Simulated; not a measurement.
**Molecular dynamics of Na3AgO2**

input.yaml

```yaml
accuracy: low
crystal:
  lattice:
    - [5.463, 0.0, 0.0]
    - [0.0, 10.926, 0.0]
    - [0.0, 0.0, 5.926]
  atoms:
    - { symbol: Na, position: [0.5, 0.0, 0.25] }
    - { symbol: Na, position: [0.0, 0.5, 0.25] }
    - { symbol: Na, position: [0.0, 0.2405, 0.25] }
    - { symbol: Na, position: [0.5, 0.2595, 0.75] }
    - { symbol: Na, position: [0.5, 0.2595, 0.25] }
    - { symbol: Na, position: [0.0, 0.2405, 0.75] }
    - { symbol: Ag, position: [0.0, 0.0, 0.0] }
    - { symbol: Ag, position: [0.0, 0.0, 0.5] }
    - { symbol: O, position: [0.2735, 0.1344, 0.0] }
    - { symbol: O, position: [0.2265, 0.3656, 0.5] }
    - { symbol: O, position: [0.2735, 0.8656, 0.5] }
    - { symbol: O, position: [0.2265, 0.6344, 0.0] }
    - { symbol: Na, position: [0.0, 0.5, 0.75] }
    - { symbol: Na, position: [0.5, 0.0, 0.75] }
    - { symbol: Na, position: [0.5, 0.7405, 0.75] }
    - { symbol: Na, position: [0.0, 0.7595, 0.25] }
    - { symbol: Na, position: [0.0, 0.7595, 0.75] }
    - { symbol: Na, position: [0.5, 0.7405, 0.25] }
    - { symbol: Ag, position: [0.5, 0.5, 0.5] }
    - { symbol: Ag, position: [0.5, 0.5, 0.0] }
    - { symbol: O, position: [0.7735, 0.6344, 0.5] }
    - { symbol: O, position: [0.7265, 0.8656, 0.0] }
    - { symbol: O, position: [0.7735, 0.3656, 0.0] }
    - { symbol: O, position: [0.7265, 0.1344, 0.5] }
basis:
  ecutwfc: 420.0
kpoints:
  mp_grid: { grid: [2, 1, 2] }
hamiltonian:
  xc: pbesol
scf:
  occupations: { method: fermi_dirac, width: 0.05 }
  lower_state_search: "off"
md:
  timestep: 1
  n_steps: 150
  ensemble: nvt_langevin
  temperature: 1200.0
  initial_velocities: maxwell_boltzmann
  seed: 499211
  friction: 0.01
```

Launched with:

```bash
$ dft run input.yaml --threads 2 --pin off --max-ram 5120MiB --backend cpu --events-out ev --progress --plain --runs-dir out
```

It starts from an unrelaxed structure (largest force component 0.14 eV/Å).

Output, in part (step lines):

```
md step     0: t =     0.00 fs  T =  1150.0 K  F+E_penalty+E_count = -52290.53027322 eV  E_kin = 3.567576 eV  (9 SCF iters)
md step     1: t =     1.00 fs  T =  1167.9 K  F+E_penalty+E_count = -52290.52253489 eV  E_kin = 3.623105 eV  (9 SCF iters)
md step     2: t =     2.00 fs  T =  1206.2 K  F+E_penalty+E_count = -52290.50014653 eV  E_kin = 3.741995 eV  (9 SCF iters)
md step     3: t =     3.00 fs  T =  1178.3 K  F+E_penalty+E_count = -52290.46442894 eV  E_kin = 3.655519 eV  (9 SCF iters)
md step     4: t =     4.00 fs  T =  1226.9 K  F+E_penalty+E_count = -52290.41589273 eV  E_kin = 3.806025 eV  (9 SCF iters)
md step     5: t =     5.00 fs  T =  1205.8 K  F+E_penalty+E_count = -52290.35345453 eV  E_kin = 3.740544 eV  (6 SCF iters)
md step     6: t =     6.00 fs  T =  1221.0 K  F+E_penalty+E_count = -52290.27778937 eV  E_kin = 3.787794 eV  (6 SCF iters)
md step     7: t =     7.00 fs  T =  1225.0 K  F+E_penalty+E_count = -52290.18785898 eV  E_kin = 3.800126 eV  (6 SCF iters)
[... lines left out ...]
md step   150: t =   150.00 fs  T =  1058.5 K  F+E_penalty+E_count = -52285.29342469 eV  E_kin = 3.283726 eV  (9 SCF iters)
```

The steps, from the saved trajectory:

```
time (fs)  T (K)  potential energy less start (eV)
      0.0   1150                             0.000
      5.0   1206                             0.177
     10.0    943                             0.657
     15.0    763                             1.243
     20.0    725                             1.759
     25.0    760                             2.181
     30.0    818                             2.630
     35.0    797                             3.090
     40.0    763                             3.518
     45.0    655                             3.786
     50.0    732                             3.848
     55.0    848                             3.652
     60.0   1007                             3.311
     65.0   1099                             2.960
     70.0   1335                             2.770
     75.0   1374                             2.806
     80.0   1372                             2.931
     85.0   1237                             3.101
     90.0   1263                             3.263
     95.0   1272                             3.377
    100.0   1209                             3.554
    105.0   1172                             3.814
    110.0   1313                             3.856
    115.0   1208                             3.943
    120.0   1118                             4.318
    125.0   1142                             4.657
    130.0   1099                             4.657
    135.0   1206                             4.481
    140.0   1309                             4.510
    145.0   1195                             4.782
    150.0   1059                             5.237
```

All steps were run. A run of 0.15 ps of so small a system gives no equilibrium averages. Limits of this set-up: coarse k mesh, low accuracy level.

Mean squared displacements from the first frame to the last, about the centre of mass: Na 0.28 Å², Ag 0.02 Å², O 0.18 Å².

Last frame:

```xyz
24
Lattice="5.4630 0.0000 0.0000 0.0000 10.9260 0.0000 0.0000 0.0000 5.9260" Properties=species:S:1:pos:R:3
Na 2.841 0.382 1.270
Na -0.213 5.232 0.867
Na 0.155 2.588 1.938
Na 2.510 3.022 3.922
Na 2.406 3.207 0.867
Na -0.248 2.249 4.762
Ag 0.043 0.090 -0.165
Ag -0.057 0.131 2.966
O 1.480 1.722 -0.344
O 1.163 4.110 2.598
O 1.524 9.679 2.940
O 1.163 7.218 0.505
Na -0.178 5.057 4.182
Na 2.764 0.234 4.197
Na 2.390 8.451 4.904
Na -0.085 8.197 1.959
Na -0.130 8.789 4.662
Na 2.712 8.149 1.612
Ag 2.695 5.450 2.997
Ag 2.642 5.569 0.176
O 4.194 6.688 3.140
O 3.867 9.902 -0.362
O 3.896 3.702 -0.476
O 3.839 1.480 3.103
```

Time of the run: 14 min on 2 threads of Arm Neoverse V1, with other jobs on the host, peak memory 0.9 GiB.
